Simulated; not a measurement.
**Al4Cl: a trial structure relaxed**

The task: take a trial cell of Al4Cl to zero force and stress.

Program: an electronic-structure code. Level of theory: DFT PBE, scalar-relativistic, plane waves, PAW. These are calculated values, not measurements.

### Step 1. The structure to begin with

The structure is cubic, space group I-43m (No. 217). The conventional cell has a = 5.928 Å, b = 5.928 Å, c = 5.928 Å, α = 90.00°, β = 90.00°, γ = 90.00°. Around Al (site symmetry 3m) lie 1 Cl at 1.90 Å. Cl (site symmetry -43m) has 4 Al at 1.90 Å in its first shell of neighbours.

As a file:

```cif
data_structure
_symmetry_space_group_name_H-M 'I-43m'
_symmetry_Int_Tables_number 217
_cell_length_a 5.9284
_cell_length_b 5.9284
_cell_length_c 5.9284
_cell_angle_alpha 90.000
_cell_angle_beta 90.000
_cell_angle_gamma 90.000
_cell_volume 208.36
loop_
_atom_site_label
_atom_site_type_symbol
_atom_site_symmetry_multiplicity
_atom_site_Wyckoff_symbol
_atom_site_fract_x
_atom_site_fract_y
_atom_site_fract_z
_atom_site_occupancy
Al1 Al 8 c 0.31529 0.68471 0.31529 1
Cl1 Cl 2 a 0.00000 0.00000 0.00000 1
```

A structure generator made this guess: species swapped into a database cell of GeF4 (I-43m, No. 217), with Cl on the Ge sites and Al on the F sites. The dimensions are guesses.

### Step 2. Probe: one point on a coarse mesh

The input, input.yaml:

```yaml
crystal:
  lattice:
    - [-2.96420427, 2.96420427, 2.96420427]
    - [2.96420427, -2.96420427, 2.96420427]
    - [2.96420427, 2.96420427, -2.96420427]
  atoms:
    - { symbol: Al, position: [0.0, 0.63058078, 0.0] }
    - { symbol: Al, position: [0.36941922, 0.36941922, 0.36941922] }
    - { symbol: Al, position: [0.0, 0.0, 0.63058078] }
    - { symbol: Al, position: [0.63058078, 0.0, 0.0] }
    - { symbol: Cl, position: [0.0, 0.0, 0.0] }
basis:
  ecutwfc: 420
kpoints:
  mp_grid: { grid: [4, 4, 4] }
hamiltonian:
  xc: pbe
scf:
  occupations: { method: gaussian, width: 0.1 }
  lower_state_search: "off"
output:
  forces: true
  stress: true
  eigenvalues: true
```

On the command line:

```sh
> dft run input.yaml --threads 1 --pin off --max-ram 2560MiB --backend cpu --events-out ev --progress --plain --runs-dir out
```

Standard output (excerpt; [...] marks lines left out):

```text
[...]
SCF converged after 7 iterations
Free energy (F): -3219.532823 eV
[...]
E sigma→0 (E₀):  -3219.516616 eV
Entropy (-TS):   -0.032414 eV (-6.483 meV/atom)
Fermi energy:    5.801366 eV
[...]
--- Forces (eV/Å), atoms counted from 1 ---
  atom   1  Al    -5.15169590     5.15169590    -5.15169590
  atom   2  Al     5.15169590     5.15169590     5.15169590
  atom   3  Al    -5.15169590    -5.15169590     5.15169590
  atom   4  Al     5.15169590    -5.15169590    -5.15169590
  atom   5  Cl    -0.00000000    -0.00000000    -0.00000000
[...]
--- Stress (GPa, compression-positive) ---
       25.825303      -0.000000       0.000000
       -0.000000      25.825303       0.000000
        0.000000       0.000000      25.825303
  P = ⅓ Tr σ = 25.8253 GPa (258.253 kbar)
--- Band table (eV; the first three rows and the last of 8) ---
  k-point 0: bands = ["-16.3077", "-5.0858", "-5.0858", "-5.0858", "-0.7937", "3.9851", "3.9851", "3.9851", "6.2245", "6.2245", "6.2965", "6.2965", "6.2965", "8.8426", "8.8426"]
[...]
```

Run time: 3.4 s. Hardware: 1 thread of Intel Xeon at 2.50GHz (Skylake/Cascade Lake), shared host; peak memory 0.32 GiB.

From the probe: pressure 25.8 GPa, largest force 8.92 eV/Å, gap on this mesh none (metal). A guess like this is first relaxed loosely on the coarse mesh.

### Step 3. Rough relaxation on the coarse mesh

input.yaml, as its differences from that of step 2:

```diff
@@ -24 +24,6 @@
   eigenvalues: true
+relax:
+  adjacent_minimum: "off"
+  f_tol: 0.04
+  max_steps: 70
+  cell: { stress_tol: 0.4 }
```

On the command line:

```sh
> dft run input.yaml --threads 1 --pin off --max-ram 2560MiB --backend cpu --events-out ev --progress --plain --runs-dir out
```

Standard output:

```text
Warning: RAYON_NUM_THREADS=1 ignored (pool sized by the plan → 1); use --threads N
Engine: dft, x86_64-unknown-linux-gnu
Pseudopotentials: kind: paw
Pseudopotential: Al, paw, valence charge 3, recommended cutoff 420 eV (normal), Al.paw
Pseudopotential: Cl, paw, valence charge 7, recommended cutoff 420 eV (normal), Cl.paw
Functional definition: PBE
  parameter kappa = 0.804
  parameter beta = 0.06672455060314922
  exchange = pbe_x(kappa = kappa, mu = beta*pi^2/3)
  correlation = pbe_c(beta = beta)
Crystal: 5 atoms, lattice volume = 104.180 Å³
Basis set: ecut = 420 eV, 2093 PW (Γ), exchange–correlation on 72×72×72 points (8 copies of the dense FFT grid, shifted against one another)
Bands: 15, of which v1, the nominal top of the filled ones, is band 10 counted from 1 (9 counted from 0)
Symmetry: 24 space group operations
Space group: I-43m (ITA 217), of the structure as read, at distance tolerance 4.7e-5 Å
k-points: 8 of 64 (time reversal used)
Non-local potential: Al, projectors of the file, l = 0: 2, l = 1: 2, l = 2: 1
Non-local potential: Cl, projectors of the file, l = 0: 2, l = 1: 2, l = 2: 2
PAW form: soft (Blöchl's): semilocal exchange-correlation on the pseudo side does not see the compensation charge
PAW one-centre angular grid: Al, 110 points (default); XC on 64 Gauss nodes
PAW one-centre angular grid: Cl, 110 points (default); XC on 64 Gauss nodes
Initial density: superposition of atomic densities (neutral atoms: chi_scale 0, normalization atom), corrected by the library's trained network
Initial wavefunctions: pseudopotential atomic-orbital guess
Functional: x = pbe(κ = 0.804, μ = 0.2195149727645171), c = pbe(β = 0.06672455060314922)
SCF iter   1: F=—  HF=-3219.543981 eV  |F-HF|=—  |Δ(HF+E_count)|=         —  Δρ=5.65e-3  dr2=3.50e-2  ethr=1.77e-3  ⟨swp⟩=7.8  Hψ=899  notcnv=0
preconditioner: auto → Kerker (q_TF=auto, 2.055 Å⁻¹)  [metal: Δε(μ)=0.209 eV  Ē_g=7.802 eV  σ=0.100 eV  W_gap=0.50  n_scr=12 (ndim 8)  ℏωp=15.0 eV  f_vac=0.000  D(μ)=6.52/eV (n_scr^D=78)]
SCF iter   2: F=—  HF=-3219.536298 eV  |F-HF|=—  |Δ(HF+E_count)|=   7.68e-3  Δρ=3.58e-3  dr2=1.84e-2  ethr=1.84e-4  ⟨swp⟩=1.0  Hψ=184  notcnv=0
SCF iter   3: F=—  HF=-3219.532882 eV  |F-HF|=—  |Δ(HF+E_count)|=   3.42e-3  Δρ=5.24e-4  dr2=4.38e-4  ethr=9.68e-5  ⟨swp⟩=2.1  Hψ=149  notcnv=0
SCF iter   4: F=—  HF=-3219.532853 eV  |F-HF|=—  |Δ(HF+E_count)|=   2.92e-5  Δρ=2.15e-4  dr2=6.60e-5  ethr=2.30e-6  ⟨swp⟩=2.1  Hψ=171  notcnv=0
SCF iter   5: F=—  HF=-3219.532823 eV  |F-HF|=—  |Δ(HF+E_count)|=   3.02e-5  Δρ=5.16e-5  dr2=6.82e-6  ethr=3.47e-7  ⟨swp⟩=2.4  Hψ=176  notcnv=0
SCF iter   6: F=—  HF=-3219.532823 eV  |F-HF|=—  |Δ(HF+E_count)|=   2.33e-7  Δρ=1.12e-5  dr2=2.60e-7  ethr=3.59e-8  ⟨swp⟩=2.1  Hψ=151  notcnv=0
SCF iter   7: F=-3219.532823 eV  HF=-3219.532823 eV  |F-HF|=1.86e-9  |Δ(HF+E_count)|=   2.74e-8  Δρ=1.87e-6  dr2=4.30e-9  ethr=5.26e-10  ⟨swp⟩=8.8  Hψ=577  notcnv=0
SCF 1 converged in 7 iterations: F = -3219.532823 eV  dr2 = 4.30e-9
relax step   1: F+E_penalty+E_count = -3219.53282287 eV  Δ(F+E_penalty+E_count) = +0.000e0 eV  max|allowed force component| = 5.152e0 eV/Å  Δτ_max = 0.0000 Å  P = +25.825 GPa  Ω = 104.180 Å³  (7 SCF iters, dr2 threshold 1.00e-7 eV, accepted)
Crystal: 5 atoms, lattice volume = 105.265 Å³
Initial density: handed on by an earlier stage of this run
Initial wavefunctions: those handed on with the density
iter 1 solved again at ethr=2.35e-3 eV; its pass at ethr=3.10e-3 eV (dr2=4.46e-1 eV) is discarded
SCF iter   1: F=—  HF=-3224.501781 eV  |F-HF|=—  |Δ(HF+E_count)|=         —  Δρ=1.51e-2  dr2=4.46e-1  ethr=2.35e-3  ⟨swp⟩=1.0  Hψ=894  notcnv=0
preconditioner: auto → none  [insulator: Δε(μ)=0.289 eV  Ē_g=7.222 eV  σ=0.100 eV  W_gap=0.67  n_scr=12 (ndim 8)  ℏωp=14.9 eV  f_vac=0.000  D(μ)=1.95/eV (n_scr^D=12)  ε∞_Penn≈5.3]
SCF iter   2: F=—  HF=-3224.381244 eV  |F-HF|=—  |Δ(HF+E_count)|=   1.21e-1  Δρ=6.29e-3  dr2=5.28e-2  ethr=2.35e-3  ⟨swp⟩=2.8  Hψ=253  notcnv=0
SCF iter   3: F=—  HF=-3224.365796 eV  |F-HF|=—  |Δ(HF+E_count)|=   1.54e-2  Δρ=2.85e-3  dr2=4.85e-3  ethr=2.78e-4  ⟨swp⟩=2.2  Hψ=248  notcnv=0  defer=3
SCF iter   4: F=—  HF=-3224.365409 eV  |F-HF|=—  |Δ(HF+E_count)|=   3.88e-4  Δρ=3.97e-4  dr2=8.98e-5  ethr=2.55e-5  ⟨swp⟩=1.9  Hψ=186  notcnv=0  defer=3
SCF iter   5: F=—  HF=-3224.365424 eV  |F-HF|=—  |Δ(HF+E_count)|=   1.53e-5  Δρ=3.79e-5  dr2=1.82e-6  ethr=4.73e-7  ⟨swp⟩=1.2  Hψ=134  notcnv=0  defer=3
SCF iter   6: F=-3224.365424 eV  HF=-3224.365424 eV  |F-HF|=3.07e-9  |Δ(HF+E_count)|=   1.90e-7  Δρ=5.53e-6  dr2=1.82e-8  ethr=2.63e-9  ⟨swp⟩=7.1  Hψ=680  notcnv=0
SCF 2 converged in 6 iterations: F = -3224.365424 eV  dr2 = 1.82e-8
relax step   2: F+E_penalty+E_count = -3224.36542375 eV  Δ(F+E_penalty+E_count) = -4.833e0 eV  max|allowed force component| = 2.135e0 eV/Å  Δτ_max = 0.1946 Å  P = +11.559 GPa  Ω = 105.265 Å³  energy of the carried Pulay correction = -2.222e-4 eV  (6 SCF iters, dr2 threshold 5.00e-7 eV, accepted)
Crystal: 5 atoms, lattice volume = 110.683 Å³
Basis set: ecut = 420 eV, 2171 PW (Γ), exchange–correlation on 72×72×72 points (8 copies of the dense FFT grid, shifted against one another)
iter 1 solved again at ethr=1.88e-4 eV; its pass at ethr=3.10e-3 eV (dr2=3.58e-2 eV) is discarded
SCF iter   1: F=—  HF=-3225.893564 eV  |F-HF|=—  |Δ(HF+E_count)|=         —  Δρ=6.86e-3  dr2=3.52e-2  ethr=1.88e-4  ⟨swp⟩=1.0  Hψ=848  notcnv=0
preconditioner: auto → none  [insulator: Δε(μ)=0.335 eV  Ē_g=6.957 eV  σ=0.100 eV  W_gap=0.72  n_scr=12 (ndim 8)  ℏωp=14.6 eV  f_vac=0.000  D(μ)=2.40/eV (n_scr^D=12)  ε∞_Penn≈5.4]
SCF iter   2: F=—  HF=-3225.886359 eV  |F-HF|=—  |Δ(HF+E_count)|=   7.21e-3  Δρ=3.13e-3  dr2=6.69e-3  ethr=1.85e-4  ⟨swp⟩=1.0  Hψ=120  notcnv=0
SCF iter   3: F=—  HF=-3225.885398 eV  |F-HF|=—  |Δ(HF+E_count)|=   9.61e-4  Δρ=7.95e-4  dr2=1.37e-3  ethr=3.52e-5  ⟨swp⟩=2.5  Hψ=176  notcnv=0
SCF iter   4: F=—  HF=-3225.884967 eV  |F-HF|=—  |Δ(HF+E_count)|=   4.31e-4  Δρ=1.28e-4  dr2=1.60e-5  ethr=7.23e-6  ⟨swp⟩=2.0  Hψ=190  notcnv=0
SCF iter   5: F=—  HF=-3225.884955 eV  |F-HF|=—  |Δ(HF+E_count)|=   1.24e-5  Δρ=1.44e-5  dr2=1.74e-7  ethr=2.63e-9  ⟨swp⟩=4.4  Hψ=701  notcnv=0
SCF iter   6: F=-3225.884955 eV  HF=-3225.884955 eV  |F-HF|=3.33e-9  |Δ(HF+E_count)|=   6.91e-8  Δρ=2.76e-6  dr2=3.47e-9  ethr=9.18e-10  ⟨swp⟩=2.0  Hψ=420  notcnv=0
SCF 3 converged in 6 iterations: F = -3225.884955 eV  dr2 = 3.47e-9
relax step   3: F+E_penalty+E_count = -3225.88495467 eV  Δ(F+E_penalty+E_count) = -1.520e0 eV  max|allowed force component| = 9.668e-1 eV/Å  Δτ_max = 0.1199 Å  P = +5.077 GPa  Ω = 110.683 Å³  energy of the carried Pulay correction = -1.298e-3 eV  (6 SCF iters, dr2 threshold 5.00e-7 eV, accepted)
Crystal: 5 atoms, lattice volume = 114.964 Å³
Basis set: ecut = 420 eV, 2243 PW (Γ), exchange–correlation on 72×72×72 points (8 copies of the dense FFT grid, shifted against one another)
iter 1 solved again at ethr=1.66e-4 eV; its pass at ethr=3.10e-3 eV (dr2=3.16e-2 eV) is discarded
SCF iter   1: F=—  HF=-3226.479976 eV  |F-HF|=—  |Δ(HF+E_count)|=         —  Δρ=5.40e-3  dr2=3.37e-2  ethr=1.66e-4  ⟨swp⟩=1.0  Hψ=838  notcnv=0
preconditioner: auto → none  [insulator: Δε(μ)=0.238 eV  Ē_g=6.688 eV  σ=0.100 eV  W_gap=0.76  n_scr=12 (ndim 8)  ℏωp=14.3 eV  f_vac=0.000  D(μ)=2.58/eV (n_scr^D=12)  ε∞_Penn≈5.6]
SCF iter   2: F=—  HF=-3226.473008 eV  |F-HF|=—  |Δ(HF+E_count)|=   6.97e-3  Δρ=2.70e-3  dr2=6.53e-3  ethr=1.66e-4  ⟨swp⟩=2.2  Hψ=171  notcnv=0
SCF iter   3: F=—  HF=-3226.472150 eV  |F-HF|=—  |Δ(HF+E_count)|=   8.58e-4  Δρ=1.04e-3  dr2=1.31e-3  ethr=3.43e-5  ⟨swp⟩=2.4  Hψ=202  notcnv=0
SCF iter   4: F=—  HF=-3226.471877 eV  |F-HF|=—  |Δ(HF+E_count)|=   2.74e-4  Δρ=1.11e-4  dr2=9.07e-6  ethr=6.88e-6  ⟨swp⟩=2.4  Hψ=191  notcnv=0
SCF iter   5: F=—  HF=-3226.471942 eV  |F-HF|=—  |Δ(HF+E_count)|=   6.59e-5  Δρ=1.18e-5  dr2=5.75e-8  ethr=2.63e-9  ⟨swp⟩=5.1  Hψ=746  notcnv=0
SCF iter   6: F=-3226.471943 eV  HF=-3226.471943 eV  |F-HF|=2.12e-9  |Δ(HF+E_count)|=   3.22e-8  Δρ=2.28e-6  dr2=1.77e-9  ethr=3.02e-10  ⟨swp⟩=1.9  Hψ=395  notcnv=0
SCF 4 converged in 6 iterations: F = -3226.471943 eV  dr2 = 1.77e-9
relax step   4: F+E_penalty+E_count = -3226.47194252 eV  Δ(F+E_penalty+E_count) = -5.870e-1 eV  max|allowed force component| = 4.201e-1 eV/Å  Δτ_max = 0.1040 Å  P = +2.356 GPa  Ω = 114.964 Å³  energy of the carried Pulay correction = -2.111e-3 eV  (6 SCF iters, dr2 threshold 5.00e-7 eV, accepted)
Crystal: 5 atoms, lattice volume = 123.922 Å³
Basis set: ecut = 420 eV, 2491 PW (Γ), exchange–correlation on 72×72×72 points (8 copies of the dense FFT grid, shifted against one another)
iter 1 solved again at ethr=8.73e-4 eV; its pass at ethr=3.10e-3 eV (dr2=1.66e-1 eV) is discarded
SCF iter   1: F=—  HF=-3226.806101 eV  |F-HF|=—  |Δ(HF+E_count)|=         —  Δρ=1.01e-2  dr2=1.69e-1  ethr=8.73e-4  ⟨swp⟩=1.0  Hψ=891  notcnv=0
preconditioner: auto → Kerker (q_TF=auto, 1.996 Å⁻¹)  [metal: Δε(μ)=0.034 eV  Ē_g=6.291 eV  σ=0.100 eV  W_gap=0.19  n_scr=12 (ndim 8)  ℏωp=13.8 eV  f_vac=0.000  D(μ)=2.19/eV (n_scr^D=12)]
SCF iter   2: F=—  HF=-3226.777996 eV  |F-HF|=—  |Δ(HF+E_count)|=   2.81e-2  Δρ=5.88e-3  dr2=5.76e-2  ethr=8.73e-4  ⟨swp⟩=1.0  Hψ=120  notcnv=0
SCF iter   3: F=—  HF=-3226.766069 eV  |F-HF|=—  |Δ(HF+E_count)|=   1.19e-2  Δρ=8.16e-4  dr2=1.69e-3  ethr=3.03e-4  ⟨swp⟩=2.1  Hψ=167  notcnv=0
SCF iter   4: F=—  HF=-3226.765775 eV  |F-HF|=—  |Δ(HF+E_count)|=   2.93e-4  Δρ=2.12e-4  dr2=9.11e-5  ethr=8.87e-6  ⟨swp⟩=2.1  Hψ=208  notcnv=0
SCF iter   5: F=—  HF=-3226.765759 eV  |F-HF|=—  |Δ(HF+E_count)|=   1.65e-5  Δρ=4.30e-5  dr2=4.25e-6  ethr=4.79e-7  ⟨swp⟩=2.9  Hψ=196  notcnv=0
SCF iter   6: F=-3226.765759 eV  HF=-3226.765759 eV  |F-HF|=2.16e-8  |Δ(HF+E_count)|=   3.99e-7  Δρ=7.96e-6  dr2=1.33e-7  ethr=2.63e-9  ⟨swp⟩=7.0  Hψ=635  notcnv=0
SCF 5 converged in 6 iterations: F = -3226.765759 eV  dr2 = 1.33e-7
relax step   5: F+E_penalty+E_count = -3226.76575927 eV  Δ(F+E_penalty+E_count) = -2.938e-1 eV  max|allowed force component| = 3.429e-2 eV/Å  Δτ_max = 0.2000 Å  P = -0.631 GPa  Ω = 123.922 Å³  energy of the carried Pulay correction = -3.715e-3 eV  (6 SCF iters, dr2 threshold 5.00e-7 eV, accepted)
Crystal: 5 atoms, lattice volume = 120.545 Å³
Basis set: ecut = 420 eV, 2347 PW (Γ), exchange–correlation on 72×72×72 points (8 copies of the dense FFT grid, shifted against one another)
iter 1 solved again at ethr=4.37e-5 eV; its pass at ethr=3.10e-3 eV (dr2=8.31e-3 eV) is discarded
SCF iter   1: F=—  HF=-3226.779827 eV  |F-HF|=—  |Δ(HF+E_count)|=         —  Δρ=2.22e-3  dr2=8.43e-3  ethr=4.37e-5  ⟨swp⟩=1.0  Hψ=811  notcnv=0
preconditioner: auto → none  [insulator: Δε(μ)=0.172 eV  Ē_g=6.294 eV  σ=0.100 eV  W_gap=0.66  n_scr=12 (ndim 8)  ℏωp=13.9 eV  f_vac=0.000  D(μ)=2.14/eV (n_scr^D=12)  ε∞_Penn≈5.9]
SCF iter   2: F=—  HF=-3226.778138 eV  |F-HF|=—  |Δ(HF+E_count)|=   1.69e-3  Δρ=1.15e-3  dr2=1.61e-3  ethr=4.37e-5  ⟨swp⟩=2.1  Hψ=176  notcnv=0
SCF iter   3: F=—  HF=-3226.777864 eV  |F-HF|=—  |Δ(HF+E_count)|=   2.74e-4  Δρ=4.82e-4  dr2=2.76e-4  ethr=8.47e-6  ⟨swp⟩=2.2  Hψ=188  notcnv=0
SCF iter   4: F=—  HF=-3226.777881 eV  |F-HF|=—  |Δ(HF+E_count)|=   1.65e-5  Δρ=6.25e-5  dr2=3.20e-6  ethr=1.45e-6  ⟨swp⟩=2.6  Hψ=188  notcnv=0
SCF iter   5: F=-3226.777881 eV  HF=-3226.777881 eV  |F-HF|=3.99e-10  |Δ(HF+E_count)|=   6.05e-7  Δρ=5.33e-6  dr2=2.39e-8  ethr=2.63e-9  ⟨swp⟩=6.6  Hψ=688  notcnv=0
SCF 6 converged in 5 iterations: F = -3226.777881 eV  dr2 = 2.39e-8
relax step   6: F+E_penalty+E_count = -3226.77788112 eV  Δ(F+E_penalty+E_count) = -1.212e-2 eV  max|allowed force component| = 2.497e-3 eV/Å  Δτ_max = 0.0482 Å  P = +0.168 GPa  Ω = 120.545 Å³  energy of the carried Pulay correction = -3.125e-3 eV  (5 SCF iters, dr2 threshold 5.00e-7 eV, accepted)
Basis set: ecut = 420 eV, 2347 PW (Γ), exchange–correlation on 80×80×80 points (8 copies of the dense FFT grid, shifted against one another)
Initial wavefunctions: pseudopotential atomic-orbital guess (no wavefunctions were taken with the density)
iter 1 solved again at ethr=1.17e-7 eV; its pass at ethr=3.10e-3 eV (dr2=2.23e-5 eV) is discarded
SCF iter   1: F=—  HF=-3226.782351 eV  |F-HF|=—  |Δ(HF+E_count)|=         —  Δρ=8.74e-5  dr2=1.01e-6  ethr=1.17e-7  ⟨swp⟩=3.0  Hψ=1070  notcnv=0
preconditioner: auto → none  [insulator: Δε(μ)=0.154 eV  Ē_g=6.308 eV  σ=0.100 eV  W_gap=0.63  n_scr=12 (ndim 8)  ℏωp=13.9 eV  f_vac=0.000  D(μ)=2.10/eV (n_scr^D=12)  ε∞_Penn≈5.9]
SCF iter   2: F=—  HF=-3226.782332 eV  |F-HF|=—  |Δ(HF+E_count)|=   1.84e-5  Δρ=4.43e-5  dr2=2.48e-7  ethr=5.34e-9  ⟨swp⟩=2.0  Hψ=189  notcnv=0
SCF iter   3: F=—  HF=-3226.782339 eV  |F-HF|=—  |Δ(HF+E_count)|=   6.77e-6  Δρ=7.49e-6  dr2=8.88e-8  ethr=1.30e-9  ⟨swp⟩=2.0  Hψ=197  notcnv=0
SCF iter   4: F=-3226.782339 eV  HF=-3226.782339 eV  |F-HF|=4.91e-9  |Δ(HF+E_count)|=   1.91e-8  Δρ=1.55e-6  dr2=1.12e-9  ethr=1.68e-11  ⟨swp⟩=3.9  Hψ=532  notcnv=0
SCF 7 converged in 4 iterations: F = -3226.782339 eV  dr2 = 1.12e-9
relax step   7: F+E_penalty+E_count = -3226.78233917 eV  Δ(F+E_penalty+E_count) = -4.458e-3 eV  max|allowed force component| = 2.504e-3 eV/Å  Δτ_max = 0.0000 Å  P = +0.206 GPa  Ω = 120.545 Å³  stress off target by 2.06e-1 GPa  SCF on the basis re-selected at this cell (its energy is not comparable with the rows above)  (4 SCF iters)
basis re-selected at this cell: Δ(F+E_penalty+E_count) = -4.458e-3 eV, ΔP = +0.038 GPa vs the last step (what re-selecting the basis moved, of the pressure what is left beyond the Pulay correction that the steps carried, after the strain that the cell walked since its last selection, with what the two solves' SCF thresholds leave and, on support functions, any second-order correction that the steps lacked; it is no measure of the basis error at this ecutwfc). The dense FFT grid was sized anew with the basis: this SCF ran on 40×40×40 points, the steps before it on 36×36×36, so part of this shift can come from that change (see relax.cell in the input reference). This SCF's stress stands 2.06e-1 GPa from its target on what of the cell is left free (relax.cell.stress_tol is 4.00e-1 GPa) and its largest allowed force component is 2.50e-3 eV/Å (relax.f_tol is 4.00e-2 eV/Å): within both
SCF converged after 4 iterations
Free energy (F): -3226.782339 eV
Harris-Foulkes:  -3226.782339 eV  (|F-HF|=4.91e-9)
Internal energy: -3226.771827 eV  (E = F + TS)
E sigma→0 (E₀):  -3226.777083 eV
Entropy (-TS):   -0.010512 eV (-2.102 meV/atom)
Fermi energy:    4.495431 eV
--- Per-component energies (eV) ---
  E_band       = -20.199608
  E_kinetic    = 238.180651
  E_local      = -370.505105  (includes V_loc(G=0)·N_el)
  E_nonlocal   = 73.738855
  E_hartree    = 138.475711
  E_xc         = -258.825049
  E_vxc        = -228.132465  (∫ρ·V_xc dr)
  E_paw        = -2527.308851  (= ΣΔE_a)
  E_vpaw       = -10.432877  (= ΣTr[D̂ρ^β])
  E_aug_tail   = 0.000084  (compensation charges beyond the density's cutoff)
  E_ewald      = -520.528122
  E_smearing   = -0.010512  (= −TS)
  E_closure    = 0.000000  (closes the sum)
  Σ components = -3226.782339   (vs F -3226.782339, Δ=0.00e0)
--- Forces (eV/Å), atoms counted from 1 ---
  atom   1  Al    -0.00250435     0.00250435    -0.00250435
  atom   2  Al     0.00250435     0.00250435     0.00250435
  atom   3  Al    -0.00250435    -0.00250435     0.00250435
  atom   4  Al     0.00250435    -0.00250435    -0.00250435
  atom   5  Cl    -0.00000000    -0.00000000    -0.00000000
  max |Σ_I F_I| component: 2.76e-18 eV/Å
--- Stress (GPa, compression-positive) ---
        0.206487       0.000000      -0.000000
        0.000000       0.206487       0.000000
       -0.000000       0.000000       0.206487
  P = ⅓ Tr σ = 0.2065 GPa (2.065 kbar)
--- Band table (eV; the first three rows and the last of 8) ---
  k-point 0: bands = ["-13.3599", "-2.4126", "-2.4126", "-2.4126", "-2.1042", "2.3215", "2.3215", "2.3215", "4.1522", "4.1522", "4.1522", "6.7797", "6.7797", "7.3184", "7.3184"]
  k-point 1: bands = ["-13.3408", "-3.2157", "-2.6020", "-2.4055", "-1.0101", "1.6395", "1.7444", "3.0716", "4.0850", "4.4636", "5.6797", "5.9616", "6.4052", "7.1626", "7.8692"]
  k-point 2: bands = ["-13.3215", "-3.5515", "-2.7661", "-2.3992", "-0.4286", "1.2487", "1.6085", "4.0502", "4.1091", "4.2316", "5.5031", "6.4822", "6.5596", "6.8923", "7.9819"]
  k-point 7: bands = ["-13.2909", "-3.2298", "-3.2298", "-3.2298", "1.6306", "1.6306", "2.4947", "2.4947", "2.4947", "4.6172", "5.4564", "5.4564", "5.4564", "6.5351", "11.4393"]
--- Relaxed structure (6 steps of the walk, 6 accepted, 1 SCFs on fresh bases) ---
  F+E_penalty+E_count = -3226.78233917 eV   max|allowed force component| = 2.504e-3 eV/Å   (the final SCF, on the basis selected at the relaxed cell)
  cell:  # Å, volume = 120.5453 Å³
    - [-3.1119320653689657, 3.1119320653689657, 3.1119320653689657]
    - [3.1119320653689657, -3.1119320653689657, 3.1119320653689657]
    - [3.1119320653689657, 3.1119320653689657, -3.1119320653689657]
  atoms:
    - { symbol: Al, position: [0.0, 0.5007315896153519, 5.551115123125783e-17] }
    - { symbol: Al, position: [0.499268410384648, 0.499268410384648, 0.499268410384648] }
    - { symbol: Al, position: [-5.551115123125783e-17, -5.551115123125783e-17, 0.5007315896153519] }
    - { symbol: Al, position: [0.5007315896153519, 0.0, 0.0] }
    - { symbol: Cl, position: [9.363583979868195e-19, -7.022687984901135e-19, -2.340895994967034e-19] }
```

Run time: 20 s. Hardware: 1 thread of Intel Xeon at 2.50GHz (Skylake/Cascade Lake), shared host; peak memory 0.35 GiB.

Relaxation path:

```csv
step,energy from step 1 (eV/cell),largest force component (eV/Å),pressure (GPa),volume (Å³)
1,0.0000,5.1517,25.83,104.18
2,-4.8326,2.1350,11.56,105.26
3,-6.3521,0.9668,5.08,110.68
4,-6.9391,0.4201,2.36,114.96
5,-7.2329,0.0343,-0.63,123.92
6,-7.2451,0.0025,0.17,120.55
7,-7.2495,0.0025,0.21,120.55
```

Step 1 is the start. Step 7 repeats the geometry before it on a plane-wave basis chosen anew for that cell, so its energy need not be comparable with the rows above.

Lengths and angles in the start's conventional setting:

|  | before | after | change |
| --- | --- | --- | --- |
| a (Å) | 5.928 | 6.224 | +5.0 % |
| b (Å) | 5.928 | 6.224 | +5.0 % |
| c (Å) | 5.928 | 6.224 | +5.0 % |
| volume (Å³/atom) | 20.84 | 24.11 | +15.7 % |
| shortest distance (Å) | 1.897 | 2.691 | +41.9 % |
| space group (0.01 Å) | I-43m | Im-3m | changed |

The run keeps the 24 symmetry operations of the start, so it could not have lowered the symmetry.

(Continued in part 2 of 2.)
